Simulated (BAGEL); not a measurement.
**C3H7Br (2-bromopropane): HF/3-21G (density fitting with cc-pvqz-jkfit)**

Aim: the vertical singlet–triplet gap of C3H7Br (2-bromopropane) at HF/3-21G (density fitting with cc-pvqz-jkfit), from 2 runs. 

The results are computed with BAGEL 1.2.2.

5 further runs of the same task are left out: 4 that didn't finish, 1 set aside as unsound or not needed.

**Measured values to compare with.**

NIST CCCBDB quotes, for the gas: dipole moment 2.21 D.

The results are compared with them further down.

### Step 1. The molecule

The species is C3H7Br (11 atoms), meant as a singlet with charge 0. As SMILES, `CC(C)Br`. The shape is that of a PBE0-D4/def2-TZVP optimisation.

Bond lengths: C1–C2 1.509 Å, C2–C3 1.509 Å, C2–Br4 1.970 Å, C1–H5 1.090 Å, C1–H6 1.092 Å, C1–H7 1.095 Å, C2–H8 1.090 Å, C3–H9 1.095 Å, C3–H10 1.092 Å, C3–H11 1.090 Å. Some angles: C1–C2–C3 113.6°, C1–C2–Br4 109.2°, C3–C2–Br4 109.2°, C1–C2–H8 110.7°, C3–C2–H8 110.7°, Br4–C2–H8 103.0°, C2–C1–H5 111.6°, C2–C1–H6 110.8°, C2–C1–H7 109.2°, C2–C3–H9 109.2°.

### Step 2. A single-point energy at HF/3-21G (density fitting with cc-pvqz-jkfit)

The input, input.json:

```json
{ "bagel" : [

{
  "title" : "molecule",
  "basis" : "3-21g",
  "df_basis" : "cc-pvqz-jkfit",
  "angstrom" : "true",
  "geometry" : [
    { "atom" : "C", "xyz" : [      -0.467880,       0.968440,      -0.720130 ] },
    { "atom" : "C", "xyz" : [       0.001430,      -0.419450,      -0.358960 ] },
    { "atom" : "C", "xyz" : [       0.637500,      -0.505550,       1.006670 ] },
    { "atom" : "Br", "xyz" : [      -1.526120,      -1.660140,      -0.440150 ] },
    { "atom" : "H", "xyz" : [      -0.926490,       0.992780,      -1.708770 ] },
    { "atom" : "H", "xyz" : [      -1.195250,       1.334270,       0.007460 ] },
    { "atom" : "H", "xyz" : [       0.388680,       1.650380,      -0.719880 ] },
    { "atom" : "H", "xyz" : [       0.674760,      -0.809050,      -1.122540 ] },
    { "atom" : "H", "xyz" : [       1.514080,       0.149720,       1.038330 ] },
    { "atom" : "H", "xyz" : [      -0.059800,      -0.179980,       1.781310 ] },
    { "atom" : "H", "xyz" : [       0.959110,      -1.521410,       1.236650 ] }
  ]
},

{
  "title" : "hf"
},

{
  "title" : "print",
  "file" : "orbitals.molden",
  "orbitals" : "true"
}

]}
```

On the command line:

```
$ BAGEL_NUM_THREADS=1 BAGEL input.json > input.out
```

What it wrote:

```text
* using 1 threads per process

  ===============================================================
  ===============================================================

  *** Geometry ***

  { "atom" : "C", "xyz" : [     -0.884165,      1.830086,     -1.360848 ] },
  { "atom" : "C", "xyz" : [      0.002702,     -0.792646,     -0.678336 ] },
  { "atom" : "C", "xyz" : [      1.204700,     -0.955351,      1.902331 ] },
  { "atom" : "Br", "xyz" : [     -2.883949,     -3.137210,     -0.831763 ] },
  { "atom" : "H", "xyz" : [     -1.750812,      1.876082,     -3.229107 ] },
  { "atom" : "H", "xyz" : [     -2.258695,      2.521405,      0.014097 ] },
  { "atom" : "H", "xyz" : [      0.734499,      3.118766,     -1.360376 ] },
  { "atom" : "H", "xyz" : [      1.275112,     -1.528883,     -2.121293 ] },
  { "atom" : "H", "xyz" : [      2.861197,      0.282930,      1.962159 ] },
  { "atom" : "H", "xyz" : [     -0.113006,     -0.340113,      3.366188 ] },
  { "atom" : "H", "xyz" : [      1.812455,     -2.875048,      2.336930 ] },

  Number of auxiliary basis functions:      893

  Since a DF basis is specified, we compute 2- and 3-index integrals:
    o Being stored without compression. Storage requirement is 0.028 GB

  Number of basis functions:       63
  Number of electrons      :       60

    * METHOD: MOLECULE                             1.41

  *** RHF ***

  === Nuclear Repulsion ===
   251.9552152964

      * DIIS with orbital gradients will be used.

  === RHF iteration (3-21g) ===
      0      -2677.02255540          0.01312476           0.24
      1      -2677.08321830          0.00353351           0.23
      2      -2677.08781678          0.00108213           0.23
      3      -2677.08829978          0.00016390           0.23
      4      -2677.08831388          0.00004664           0.23
      5      -2677.08831592          0.00001186           0.23
      6      -2677.08831607          0.00000386           0.23
      7      -2677.08831608          0.00000089           0.23
      8      -2677.08831609          0.00000017           0.23
      9      -2677.08831609          0.00000006           0.23
     10      -2677.08831609          0.00000002           0.23
     11      -2677.08831609          0.00000000           0.23
    * SCF iteration converged.

    * Permanent dipole moment:
           (   -0.703356,    -0.614187,    -0.074019) a.u.

    * METHOD: HF                                   3.22

    * METHOD: PRINT                                0.02

  ===============================================================
```

Run time: 4.8 s. Hardware: 1 thread of Arm Neoverse N1, shared host; peak memory 0.16 GiB.

### Step 3. The triplet

The input, input.json:

```json
{ "bagel" : [

{
  "title" : "molecule",
  "basis" : "3-21g",
  "df_basis" : "cc-pvqz-jkfit",
  "angstrom" : true,
  "geometry" : [
    { "atom" : "C", "xyz" : [   -0.467880,    0.968440,   -0.720130 ] },
    { "atom" : "C", "xyz" : [    0.001430,   -0.419450,   -0.358960 ] },
    { "atom" : "C", "xyz" : [    0.637500,   -0.505550,    1.006670 ] },
    { "atom" : "Br", "xyz" : [   -1.526120,   -1.660140,   -0.440150 ] },
    { "atom" : "H", "xyz" : [   -0.926490,    0.992780,   -1.708770 ] },
    { "atom" : "H", "xyz" : [   -1.195250,    1.334270,    0.007460 ] },
    { "atom" : "H", "xyz" : [    0.388680,    1.650380,   -0.719880 ] },
    { "atom" : "H", "xyz" : [    0.674760,   -0.809050,   -1.122540 ] },
    { "atom" : "H", "xyz" : [    1.514080,    0.149720,    1.038330 ] },
    { "atom" : "H", "xyz" : [   -0.059800,   -0.179980,    1.781310 ] },
    { "atom" : "H", "xyz" : [    0.959110,   -1.521410,    1.236650 ] }
  ]
},
{
  "title" : "uhf",
  "nopen" : 2
},
{
  "title" : "print",
  "file" : "orbitals.molden",
  "orbitals" : true
}

]}
```

On the command line:

```
$ BAGEL_NUM_THREADS=1 BAGEL input.json > input.out
```

What it wrote:

```text
* using 1 threads per process

  ===============================================================
  ===============================================================

  *** Geometry ***

  { "atom" : "C", "xyz" : [     -0.884165,      1.830086,     -1.360848 ] },
  { "atom" : "C", "xyz" : [      0.002702,     -0.792646,     -0.678336 ] },
  { "atom" : "C", "xyz" : [      1.204700,     -0.955351,      1.902331 ] },
  { "atom" : "Br", "xyz" : [     -2.883949,     -3.137210,     -0.831763 ] },
  { "atom" : "H", "xyz" : [     -1.750812,      1.876082,     -3.229107 ] },
  { "atom" : "H", "xyz" : [     -2.258695,      2.521405,      0.014097 ] },
  { "atom" : "H", "xyz" : [      0.734499,      3.118766,     -1.360376 ] },
  { "atom" : "H", "xyz" : [      1.275112,     -1.528883,     -2.121293 ] },
  { "atom" : "H", "xyz" : [      2.861197,      0.282930,      1.962159 ] },
  { "atom" : "H", "xyz" : [     -0.113006,     -0.340113,      3.366188 ] },
  { "atom" : "H", "xyz" : [      1.812455,     -2.875048,      2.336930 ] },

  Number of auxiliary basis functions:      893

  Since a DF basis is specified, we compute 2- and 3-index integrals:
    o Being stored without compression. Storage requirement is 0.028 GB

  Number of basis functions:       63
  Number of electrons      :       60

    * METHOD: MOLECULE                             1.40

  *** Open-shell HF ***

  === Nuclear Repulsion ===
   251.9552152964

      * DIIS with orbital gradients will be used.

  === UHF iteration (3-21g) ===
      0      -2676.77119339          0.02660600           0.48
      1      -2676.85613382          0.00715096           0.47
      2      -2676.87283349          0.00388685           0.47
      3      -2676.87777648          0.00191425           0.47
      4      -2676.88097998          0.00061845           0.47
      5      -2676.88140166          0.00014795           0.47
      6      -2676.88144005          0.00009588           0.47
      7      -2676.88145745          0.00007671           0.47
      8      -2676.88147390          0.00005049           0.47
      9      -2676.88147905          0.00002843           0.47
     10      -2676.88148088          0.00001401           0.47
     11      -2676.88148197          0.00000715           0.47
     12      -2676.88148250          0.00000294           0.47
     13      -2676.88148259          0.00000121           0.47
     14      -2676.88148260          0.00000071           0.47
     15      -2676.88148261          0.00000037           0.47
     16      -2676.88148261          0.00000024           0.47
     17      -2676.88148261          0.00000017           0.47
     18      -2676.88148261          0.00000010           0.47
     19      -2676.88148261          0.00000004           0.47
     20      -2676.88148261          0.00000003           0.47
     21      -2676.88148261          0.00000001           0.47
     22      -2676.88148261          0.00000001           0.47
    * SCF iteration converged.

    * S^2 (UHF) is 2.0094

    * Permanent dipole moment:
           (    0.018773,     0.074139,     0.051257) a.u.

    * METHOD: UHF                                 11.19

    * METHOD: PRINT                                0.02

  ===============================================================
```

Run time: 13 s. Hardware: 1 thread of Arm Neoverse N1, shared host; peak memory 0.16 GiB.

### Step 4. Outcome

Level: HF/3-21G (density fitting with cc-pvqz-jkfit).

```
                                        quantity           value
                           singlet: total energy  -2677.08832 Eh
                          singlet: dipole moment          2.38 D
                            singlet: HOMO energy       -10.36 eV
                            singlet: LUMO energy         4.73 eV
                          singlet: HOMO–LUMO gap        15.09 eV
                           triplet: total energy  -2676.88148 Eh
                          triplet: dipole moment          0.23 D
                                   triplet: ⟨S²⟩           2.009
vertical energy of the triplet above the singlet        5.628 eV
```

What this shows: At this shape the triplet lies 5.63 eV (543 kJ/mol) above the singlet. At HF/3-21G: The measured dipole moment is 2.21 D (NIST CCCBDB); the computed value is 0.17 D (8 %) too high.
